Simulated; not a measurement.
**SnAs(111) (Fm-3m bulk, slab 12 Å thick): relaxation and tunnelling images**

Aim: relax SnAs(111) (Fm-3m bulk, slab 12 Å thick), then simulate its STM images at several biases.

The COD entry's cell or inner coordinates are ideal or old and differ from later refinements, so a difference from it is no clean test against experiment.

Program: an electronic-structure code. Level of theory: DFT PBE, scalar-relativistic, plane waves, PAW. These are calculated values, not measurements.

## (1) Starting point

Symmetry: P3m1, No. 156, trigonal system. The conventional cell has a = 4.017 Å, b = 4.017 Å, c = 31.480 Å, α = 90.00°, β = 90.00°, γ = 120.00°. As (site symmetry 3m) is surrounded by 3 Sn at 2.84 Å. Around Sn (site symmetry 3m) lie 6 As at 2.84 Å. As (site symmetry 3m) is surrounded by 6 Sn at 2.84 Å. Sn (site symmetry 3m) has 3 As at 2.84 Å as nearest neighbours.

Coordinates:

```
CELL_PARAMETERS angstrom
4.01707 0.00000 0.00000
-2.00854 3.47889 0.00000
0.00000 0.00000 31.47974
ATOMIC_POSITIONS crystal
As 0.33333 0.66667 0.31766
Sn 0.66667 0.33333 0.36976
As 0.00000 0.00000 0.42186
Sn 0.33333 0.66667 0.47395
As 0.66667 0.33333 0.52605
Sn 0.00000 0.00000 0.57814
As 0.33333 0.66667 0.63024
Sn 0.66667 0.33333 0.68234
```

Slab cut from the bulk at the bulk's listed lattice constants, lower half held.

## (2) Relaxing the atoms

Contents of input.yaml:

```yaml
crystal:
  lattice:
    - [4.01707362, 0.0, 0.0]
    - [-2.00853681, 3.47888781, 0.0]
    - [0.0, 0.0, 31.4797442867]
  atoms:
    - { symbol: As, position: [0.33333333, 0.66666667, 0.317664588] }
    - { symbol: Sn, position: [0.66666667, 0.33333333, 0.36976042] }
    - { symbol: As, position: [0.0, 0.0, 0.421856252] }
    - { symbol: Sn, position: [0.33333333, 0.66666667, 0.473952084] }
    - { symbol: As, position: [0.66666667, 0.33333333, 0.526047916] }
    - { symbol: Sn, position: [0.0, 0.0, 0.578143748] }
    - { symbol: As, position: [0.33333333, 0.66666667, 0.63023958] }
    - { symbol: Sn, position: [0.66666667, 0.33333333, 0.682335412] }
basis:
  ecutwfc: 420.0
  fft_grid_basis: typed
kpoints:
  mp_grid: { grid: [9, 9, 1] }
hamiltonian:
  xc: pbe
  pseudopotentials: { kind: paw }
scf:
  occupations: { method: gaussian, width: 0.05 }
output:
  forces: true
  eigenvalues: true
efield:
  axis: 3
  dipole_correction: true
  ramp_width: 0.04
relax:
  adjacent_minimum: "off"
  f_tol: 0.04
  max_steps: 40
  constraints: [{ sites: [0, 1, 2, 3] }]
```

On the command line:

```sh
$ dft run input.yaml --threads 1 --pin off --max-ram 2211MiB --backend cpu --events-out ev --progress --plain --runs-dir out
```

What it wrote, shortened:

```text
Warning: RAYON_NUM_THREADS=1 ignored (pool sized by the plan → 1); use --threads N
[...]
Pseudopotentials: kind: paw
Pseudopotential: As, paw, valence charge 15, recommended cutoff 420 eV (normal), As.paw
Pseudopotential: Sn, paw, valence charge 14, recommended cutoff 420 eV (normal), Sn.paw
Functional definition: PBE
[...]
Crystal: 8 atoms, lattice volume = 439.928 Å³
Basis set: ecut = 420 eV, 8649 PW (Γ), exchange–correlation on 54×54×432 points (8 copies of the dense FFT grid, shifted against one another)
Bands: 70, of which v1, the nominal top of the filled ones, is band 58 counted from 1 (57 counted from 0)
Symmetry: 6 space group operations
Space group: P3m1 (ITA 156), of the structure as read, at distance tolerance 7.6e-5 Å
k-points: 12 of 81 (time reversal used)
[...]
SCF iter   1: F=—  HF=-43520.625023 eV  |F-HF|=—  |Δ(HF+E_count)|=         —  Δρ=1.26e-3  dr2=1.06e-1  ethr=1.77e-3  p=0.099 e·Å  D=4.07e-2 V/Å  ΔV_dip=-1.28 eV  dr2_dipole=1.92e-2  V_vac-E_F(+/−)=3.87/5.15 eV  ⟨swp⟩=9.5  Hψ=3673  notcnv=0  defer=17
[...]
relax step   1: F+E_penalty+E_count = -43520.61911409 eV  Δ(F+E_penalty+E_count) = +0.000e0 eV  max|allowed force component| = 7.516e-1 eV/Å  Δτ_max = 0.0000 Å  (6 SCF iters, dr2 threshold 4.00e-5 eV, accepted)
[...]
relax step   4: F+E_penalty+E_count = -43520.78105675 eV  Δ(F+E_penalty+E_count) = -4.876e-3 eV  max|allowed force component| = 6.351e-2 eV/Å  Δτ_max = 0.0692 Å  (6 SCF iters, accepted)
[...]
Fermi energy:    1.924050 eV
Dipole field:    D = 0.030519 V/Å  (p = 0.074197 e·Å, saw-weighted, corrected)
Work function:   Φ+ = 4.3306 eV   Φ− = 5.2913 eV
Levels:          The Fermi level and band energies are counted from a zero that moves with the ramp; work functions are not
[...]
--- Forces (eV/Å), atoms counted from 1 ---
  atom   1  As     0.00000000    -0.00000000     0.70234439
  atom   2  Sn    -0.00000000    -0.00000000    -1.64120294
  atom   3  As     0.00000000     0.00000000     0.61099301
  atom   4  Sn     0.00000000     0.00000000     0.31544816
  atom   5  As     0.00000000     0.00000000     0.00481795
  atom   6  Sn    -0.00000000    -0.00000000     0.01706786
  atom   7  As     0.00000000     0.00000000    -0.01549755
  atom   8  Sn     0.00000000     0.00000000     0.00600191
[...]
--- Band table (eV; the first three rows and the last of 12) ---
[...]
--- Relaxed structure (5 steps of the walk, 5 accepted, 0 SCFs on fresh bases) ---
  F+E_penalty+E_count = -43520.78176113 eV   max|allowed force component| = 1.707e-2 eV/Å
  atoms:
    - { symbol: As, position: [0.3333333333333333, 0.6666666666666666, 0.317664588] }
    - { symbol: Sn, position: [0.6666666666666666, 0.3333333333333333, 0.3697604199999999] }
    - { symbol: As, position: [0.0, 0.0, 0.42185625199999993] }
    - { symbol: Sn, position: [0.3333333333333333, 0.6666666666666666, 0.47395208399999994] }
    - { symbol: As, position: [0.6666666666666666, 0.3333333333333333, 0.5316873892353382] }
    - { symbol: Sn, position: [1.9778404360708424e-35, 2.952560398672224e-34, 0.5825618621066316] }
    - { symbol: As, position: [0.3333333333333333, 0.6666666666666666, 0.645289712328105] }
    - { symbol: Sn, position: [0.6666666666666666, 0.3333333333333333, 0.6942872178310988] }
```

Run time: 5.6 min. Hardware: 1 thread of Arm Neoverse N1, shared host; peak memory 0.7 GiB.

Relaxation path:

| step | energy from step 1 (eV/cell) | largest force component (eV/Å) |
| --- | --- | --- |
| 1 | 0.0000 | 0.7516 |
| 2 | -0.0985 | 0.3400 |
| 3 | -0.1571 | 0.1086 |
| 4 | -0.1619 | 0.0635 |
| 5 | -0.1626 | 0.0171 |

Step 1 is the start.

A dipole layer in the vacuum cancels the field that periodic copies would set up if the slab's two faces differ.

Atoms 1, 2, 3, 4, counted from 1, stay fixed.

From the log: work function 4.33 eV (top face), 5.29 eV (bottom face); dipole along +c 0.074 e·Å per cell.

## (3) Densities by energy window

The windows are in eV from the zero of bias; a denser mesh resolves them.

Contents of input.yaml:

```yaml
crystal:
  lattice:
    - [4.01707362, 0.0, 0.0]
    - [-2.00853681, 3.47888781, 0.0]
    - [0.0, 0.0, 31.4797442867]
  atoms:
    - { symbol: As, position: [0.333333333, 0.6666666661, 0.317664588] }
    - { symbol: Sn, position: [0.666666667, 0.333333333, 0.36976042] }
    - { symbol: As, position: [0.0, 0.0, 0.421856252] }
    - { symbol: Sn, position: [0.333333333, 0.6666666661, 0.473952084] }
    - { symbol: As, position: [0.666666667, 0.333333333, 0.5316873892] }
    - { symbol: Sn, position: [0.0, 0.0, 0.5825618621] }
    - { symbol: As, position: [0.333333333, 0.6666666661, 0.6452897123] }
    - { symbol: Sn, position: [0.666666667, 0.333333333, 0.6942872178] }
basis:
  ecutwfc: 420.0
  fft_grid_basis: typed
kpoints:
  mp_grid: { grid: [15, 15, 1] }
hamiltonian:
  xc: pbe
  pseudopotentials: { kind: paw }
scf:
  occupations: { method: gaussian, width: 0.05 }
output:
  forces: true
  eigenvalues: true
  band_densities:
    - { e_range: [-2.0, -1.0] }
    - { e_range: [-1.0, -0.5] }
    - { e_range: [-0.5, -0.25] }
    - { e_range: [-0.25, 0.0] }
    - { e_range: [0.0, 0.25] }
    - { e_range: [0.25, 0.5] }
    - { e_range: [0.5, 1.0] }
    - { e_range: [1.0, 1.5] }
  band_residual_tolerance: 1.0e-05
  write_potential: true
  elf: true
  write_density: true
  volumetric_format: npy
efield:
  axis: 3
  dipole_correction: true
  ramp_width: 0.04
checkpoint:
  read: start.run
  write: ck
  compress: false
  write_wavefunctions: false
  write_every: 100000
```

On the command line:

```sh
$ dft run input.yaml --threads 1 --pin off --max-ram 2211MiB --backend cpu --events-out ev --progress --plain --runs-dir out
```

What it wrote:

```text
Warning: RAYON_NUM_THREADS=1 ignored (pool sized by the plan → 1); use --threads N
Engine: dft, aarch64-unknown-linux-gnu
[... 4 set-up lines as earlier in the session ...]
  parameter kappa = 0.804
  parameter beta = 0.06672455060314922
  exchange = pbe_x(kappa = kappa, mu = beta*pi^2/3)
  correlation = pbe_c(beta = beta)
Crystal: 8 atoms, lattice volume = 439.928 Å³
Basis set: ecut = 420 eV, 8649 PW (Γ), exchange–correlation on 54×54×432 points (8 copies of the dense FFT grid, shifted against one another)
Bands: 70, of which v1, the nominal top of the filled ones, is band 58 counted from 1 (57 counted from 0)
[... 2 set-up lines as earlier in the session ...]
k-points: 27 of 225 (time reversal used)
Non-local potential: As, projectors of the file, l = 0: 2, l = 1: 2, l = 2: 3, l = 3: 1
Non-local potential: Sn, projectors of the file, l = 0: 2, l = 1: 2, l = 2: 2, l = 3: 2
PAW form: soft (Blöchl's): semilocal exchange-correlation on the pseudo side does not see the compensation charge
PAW one-centre angular grid: As, 590 points (default); XC on 64 Gauss nodes
PAW one-centre angular grid: Sn, 590 points (default); XC on 64 Gauss nodes
Initial density: read from a saved state, or passed on in memory by an earlier SCF of this step, an earlier step, the calling program or the single point that the run made first
Stability of the state it starts from, as read at its close in the unpolarized treatment: not read negative (Ritz values of 1 − χ₀K, real part plus size of imaginary part, from 0.98 to 3.6, by its mixing steps under the symmetry group of the SCF that read it)
Initial wavefunctions: pseudopotential atomic-orbital guess
Functional: x = pbe(κ = 0.804, μ = 0.2195149727645171), c = pbe(β = 0.06672455060314922)
iter 1 solved again at ethr=6.94e-6 eV; its pass at ethr=3.10e-3 eV (dr2=8.05e-3 eV) is discarded
SCF iter   1: F=—  HF=-43520.745425 eV  |F-HF|=—  |Δ(HF+E_count)|=         —  Δρ=5.82e-4  dr2=5.76e-3  ethr=6.94e-6  p=0.074 e·Å  D=3.05e-2 V/Å  ΔV_dip=-0.96 eV  dr2_dipole=2.41e-3  V_vac-E_F(+/−)=4.41/5.37 eV  ⟨swp⟩=3.3  Hψ=11988  notcnv=0
efield: sawtooth ramp at fractional position 0.9800 (handed on by an earlier solve), width 0.0400; the density the first Hamiltonian is built on has a dipole p = 0.074 e·Å; the dipole correction subtracts the counter field D = 3.05e-2 V/Å, which shifts the + side's vacuum level by -0.96 eV against the − side's; the planar-averaged density in the ramp window peaks in size at 1.2e-7 e/Å³
preconditioner: auto → LDOS  [metal: Δε(μ)=0.020 eV  Ē_g=16.746 eV  σ=0.050 eV  W_gap=0.22  n_scr=98 (ndim 8)  ℏωp=15.4 eV  f_vac=0.521  D(μ)=4.94/eV (n_scr^D=14)  β→1.0]
SCF iter   2: F=—  HF=-43520.744820 eV  |F-HF|=—  |Δ(HF+E_count)|=   6.05e-4  Δρ=3.35e-4  dr2=1.51e-3  ethr=4.97e-6  p=0.072 e·Å  D=2.95e-2 V/Å  ΔV_dip=-0.93 eV  dr2_dipole=6.07e-4  V_vac-E_F(+/−)=4.41/5.33 eV  ⟨swp⟩=2.0  Hψ=3036  notcnv=0
SCF iter   3: F=—  HF=-43520.744774 eV  |F-HF|=—  |Δ(HF+E_count)|=   4.59e-5  Δρ=2.04e-4  dr2=3.79e-4  ethr=1.30e-6  p=0.071 e·Å  D=2.92e-2 V/Å  ΔV_dip=-0.92 eV  dr2_dipole=5.55e-5  V_vac-E_F(+/−)=4.41/5.33 eV  ⟨swp⟩=2.0  Hψ=3089  notcnv=0
SCF iter   4: F=—  HF=-43520.744674 eV  |F-HF|=—  |Δ(HF+E_count)|=   9.97e-5  Δρ=3.47e-5  dr2=9.70e-6  ethr=3.27e-7  p=0.071 e·Å  D=2.91e-2 V/Å  ΔV_dip=-0.92 eV  dr2_dipole=1.16e-8  V_vac-E_F(+/−)=4.41/5.33 eV  ⟨swp⟩=2.0  Hψ=2913  notcnv=0
SCF iter   5: F=—  HF=-43520.744713 eV  |F-HF|=—  |Δ(HF+E_count)|=   3.91e-5  Δρ=9.62e-6  dr2=1.62e-6  ethr=8.36e-9  p=0.071 e·Å  D=2.90e-2 V/Å  ΔV_dip=-0.91 eV  dr2_dipole=1.04e-7  V_vac-E_F(+/−)=4.41/5.33 eV  ⟨swp⟩=2.9  Hψ=3527  notcnv=0
SCF iter   6: F=—  HF=-43520.744713 eV  |F-HF|=—  |Δ(HF+E_count)|=   2.57e-7  Δρ=4.42e-6  dr2=5.09e-7  ethr=1.40e-9  p=0.071 e·Å  D=2.90e-2 V/Å  ΔV_dip=-0.91 eV  dr2_dipole=2.67e-8  V_vac-E_F(+/−)=4.41/5.33 eV  ⟨swp⟩=2.0  Hψ=3431  notcnv=0
SCF iter   7: F=-43520.744713 eV  HF=-43520.744713 eV  |F-HF|=3.26e-8  |Δ(HF+E_count)|=   3.10e-8  Δρ=1.24e-6  dr2=5.28e-8  ethr=8.62e-11  p=0.071 e·Å  D=2.90e-2 V/Å  ΔV_dip=-0.91 eV  dr2_dipole=1.11e-9  V_vac-E_F(+/−)=4.41/5.33 eV  ⟨swp⟩=18.6  Hψ=15486  notcnv=0
SCF 1 converged in 7 iterations: F = -43520.744713 eV  dr2 = 5.28e-8
WARN: The input density's exchange-correlation potential varies sharply where the density is thin. Do not read a vacuum level from v_tot or v_xc, or from such a field of the output density. On a cell that repeats whose density bears no net charge and no dipole along the vacuum's axis use v_es (v_loc + v_h of the components); under efield.dipole_correction with no amplitude use v_es + v_field, which holds any external_charges[].barrier, or the levels of the report's work_function block, which leave it out; under a non-zero efield.amplitude the vacuum is tilted and has no level; on a cell that repeats and bears such a dipole with no correction it is tilted too, and efield.dipole_correction with no amplitude gives each side of its ramp a level where efield: is served; in a cell that repeats whose density bears a net charge (total_charge, or a fill off its count) it is curved and has none; of a slab under crystal.periodic whose density bears no net charge use v_es, which has a level on each side, short of where the two are joined; of another it falls or rises all the way out and has none; of a slab beside external_charges read slab_vacuum_level instead, which it has where they leave it neutral. The grid or the basis barely resolves most such structure, and the values can differ between equally converged runs; as a rule a tighter scf.convergence.dr2_threshold does not remove it. Where the density itself ripples (under the LDA too) a higher basis.ecutwfc lessens it. The files hold the spikes' plane waves up to the density's cutoff. Files: v_tot and the like, and their columns of v_z.tsv (output.write_potential); v_xc and the like, and their columns of v_comp_z.tsv (output.write_potential_components); where files of the output density stand in their place, no point of their own thin density is over the threshold below, and this is of outcome.potential() and, of a run that writes arrays (npy), the arrays of these names. Measured: with its Gaussian average of σ = 0.25 Å subtracted twice, the exchange-correlation potential is over 0.1 eV at 2 of the grid points where the equally averaged density (valence and model cores) is under 1e-3 e/Å³, and 0.113 eV at the most among them, at an averaged density of 4.3e-9 e/Å³. See output.write_potential in the manual, Limitations
SCF converged after 7 iterations
Free energy (F): -43520.744713 eV
Harris-Foulkes:  -43520.744713 eV  (|F-HF|=3.26e-8)
Internal energy: -43520.738664 eV  (E = F + TS)
E sigma→0 (E₀):  -43520.741688 eV
Entropy (-TS):   -0.006050 eV (-0.756 meV/atom)
Fermi energy:    1.855152 eV
Dipole field:    D = 0.029051 V/Å  (p = 0.070629 e·Å, saw-weighted, corrected)
Work function:   Φ+ = 4.4122 eV   Φ− = 5.3267 eV
Levels:          The Fermi level and band energies are counted from a zero that moves with the ramp; work functions are not
--- Per-component energies (eV) ---
  E_band       = -2229.616568
  E_kinetic    = 1154.041087
  E_local      = -157476.137430  (includes V_loc(G=0)·N_el)
  E_nonlocal   = -2812.449134
  E_hartree    = 79046.792915
  E_xc         = -1845.156452
  E_vxc        = -698.314815  (∫ρ·V_xc dr)
  E_paw        = -23884.241909  (= ΣΔE_a)
  E_vpaw       = -489.886001  (= ΣTr[D̂ρ^β])
  E_aug_tail   = 0.000031  (compensation charges beyond the density's cutoff)
  E_efield     = 0.001026  (sawtooth field / dipole correction)
  E_vefield    = -0.396067  (∫n·V_field dr)
  E_ewald      = 62296.411202
  E_smearing   = -0.006050  (= −TS)
  E_closure    = 0.000000  (closes the sum)
  Σ components = -43520.744713   (vs F -43520.744713, Δ=0.00e0)
--- Forces (eV/Å), atoms counted from 1 ---
  atom   1  As    -0.00000000    -0.00000000     0.74560859
  atom   2  Sn    -0.00000000    -0.00000000    -1.59517344
  atom   3  As     0.00000000     0.00000000     0.61909745
  atom   4  Sn     0.00000000    -0.00000000     0.29718248
  atom   5  As     0.00000000     0.00000000    -0.12682231
  atom   6  Sn    -0.00000000    -0.00000000     0.12264649
  atom   7  As     0.00000000     0.00000000    -0.02166567
  atom   8  Sn     0.00000000     0.00000000    -0.04087286
  max |Σ_I F_I| component: 7.13e-7 eV/Å
--- Band table (eV; the first three rows and the last of 27) ---
  k-point 0: bands = ["-33.6216", "-33.6216", "-33.6109", "-33.6109", "-33.6048", "-33.5085", "-33.5070", "-33.5070", "-33.4880", "-33.4880", "-33.3600", "-33.3571", "-33.3571", "-33.3334", "-33.3334", "-33.2451", "-33.2451", "-33.2079", "-33.2079", "-33.1937", "-19.6472", "-19.6472", "-19.6344", "-19.6247", "-19.6247", "-19.6184", "-19.6184", "-19.6105", "-19.5971", "-19.5971", "-19.3978", "-19.3978", "-19.3831", "-19.3679", "-19.3679", "-19.3622", "-19.3622", "-19.3154", "-19.3154", "-19.3129", "-10.9551", "-10.4152", "-9.7801", "-8.8441", "-6.0616", "-4.7307", "-3.1748", "-1.6512", "0.9727", "0.9874", "0.9874", "1.2401", "1.2401", "1.5060", "1.5060", "1.9428", "2.2676", "2.2676", "2.6444", "3.0642", "3.9466", "3.9713", "3.9713", "4.8172", "4.8813", "4.8813", "5.5491", "5.9594", "5.9594", "5.9619"]
  k-point 1: bands = ["-33.6216", "-33.6215", "-33.6109", "-33.6109", "-33.6048", "-33.5085", "-33.5071", "-33.5070", "-33.4880", "-33.4880", "-33.3599", "-33.3571", "-33.3571", "-33.3334", "-33.3334", "-33.2451", "-33.2450", "-33.2079", "-33.2079", "-33.1937", "-19.6481", "-19.6465", "-19.6338", "-19.6253", "-19.6245", "-19.6191", "-19.6175", "-19.6097", "-19.5975", "-19.5968", "-19.3989", "-19.3973", "-19.3824", "-19.3682", "-19.3674", "-19.3626", "-19.3610", "-19.3162", "-19.3155", "-19.3121", "-10.9076", "-10.3692", "-9.7373", "-8.8070", "-6.0177", "-4.7063", "-3.1947", "-1.8134", "0.4955", "0.7936", "0.8338", "0.9304", "1.1486", "1.2111", "1.4872", "1.8424", "2.2513", "2.2849", "2.9901", "3.2600", "3.6642", "4.0745", "4.1381", "4.5561", "4.9696", "5.3843", "5.6178", "5.9803", "6.0237", "6.1599"]
  k-point 2: bands = ["-33.6216", "-33.6214", "-33.6109", "-33.6109", "-33.6047", "-33.5084", "-33.5071", "-33.5070", "-33.4880", "-33.4878", "-33.3598", "-33.3571", "-33.3571", "-33.3334", "-33.3332", "-33.2451", "-33.2449", "-33.2079", "-33.2079", "-33.1936", "-19.6509", "-19.6447", "-19.6323", "-19.6265", "-19.6237", "-19.6212", "-19.6154", "-19.6076", "-19.5985", "-19.5958", "-19.4022", "-19.3960", "-19.3805", "-19.3689", "-19.3656", "-19.3638", "-19.3579", "-19.3181", "-19.3158", "-19.3101", "-10.7664", "-10.2330", "-9.6112", "-8.6992", "-5.8894", "-4.6443", "-3.2849", "-2.2744", "-0.3709", "0.1228", "0.4173", "0.6236", "0.8805", "1.0639", "1.2236", "1.3682", "2.1808", "2.2040", "2.7409", "3.2689", "3.9678", "4.2901", "4.5383", "4.6294", "5.1738", "5.3680", "5.9718", "6.1741", "6.1876", "6.4947"]
  k-point 26: bands = ["-33.6209", "-33.6209", "-33.6110", "-33.6110", "-33.6041", "-33.5078", "-33.5073", "-33.5073", "-33.4873", "-33.4872", "-33.3592", "-33.3573", "-33.3573", "-33.3327", "-33.3326", "-33.2445", "-33.2443", "-33.2081", "-33.2081", "-33.1931", "-19.6585", "-19.6579", "-19.6259", "-19.6259", "-19.6198", "-19.6185", "-19.6156", "-19.5927", "-19.5927", "-19.5912", "-19.4098", "-19.4092", "-19.3652", "-19.3632", "-19.3607", "-19.3603", "-19.3463", "-19.3239", "-19.3229", "-19.2956", "-8.6820", "-8.5130", "-8.3101", "-7.6754", "-5.4999", "-5.3583", "-5.3470", "-4.8809", "-2.5216", "-2.4099", "-2.2182", "-1.7317", "-1.1557", "-0.9996", "-0.0299", "0.1631", "0.4979", "1.0698", "1.8691", "2.3297", "3.5634", "4.1418", "4.5421", "5.4452", "5.7581", "6.2719", "7.0062", "7.5401", "7.5522", "8.2192"]
--- Band densities, each state counted as filled ---
  window                                       electrons  max residual (eV)  cut levels
  e_range: [-2, -1]                             5.066667             3.2e-9           0
  e_range: [-1, -0.5]                           3.368889             2.7e-9           0
  e_range: [-0.5, -0.25]                        0.977778             2.9e-9           0
  e_range: [-0.25, 0]                           0.960000             3.3e-9           0
  e_range: [0, 0.25]                            0.933333             3.2e-6           0
  e_range: [0.25, 0.5]                          0.782222             3.2e-6           0
  e_range: [0.5, 1]                             1.608889             3.3e-6           0
  e_range: [1, 1.5]                             1.022222             3.1e-6           0
```

Wall time 3.8 min (1 thread of Arm Neoverse N1, shared host); peak memory 0.9 GiB.

From the log: work function 4.41 eV (top face), 5.33 eV (bottom face); dipole along +c 0.071 e·Å per cell.

band_densities.tsv:

```
# window	n_electrons	max_residual_ev	n_cut_levels
# fermi_ev = 1.855152
# range_zeros_ev = 1.855152
# range_zeros_ev: from where a range's energies are measured, in spin up and in spin down where the run solves two channels
e_range_-2_-1	5.066667	3.155e-9	0
e_range_-1_-0.5	3.368889	2.743e-9	0
e_range_-0.5_-0.25	0.977778	2.882e-9	0
e_range_-0.25_0	0.960000	3.252e-9	0
e_range_0_0.25	0.933333	3.242e-6	0
e_range_0.25_0.5	0.782222	3.231e-6	0
e_range_0.5_1	1.608889	3.291e-6	0
e_range_1_1.5	1.022222	3.065e-6	0
```

[end of part 1 of 2]
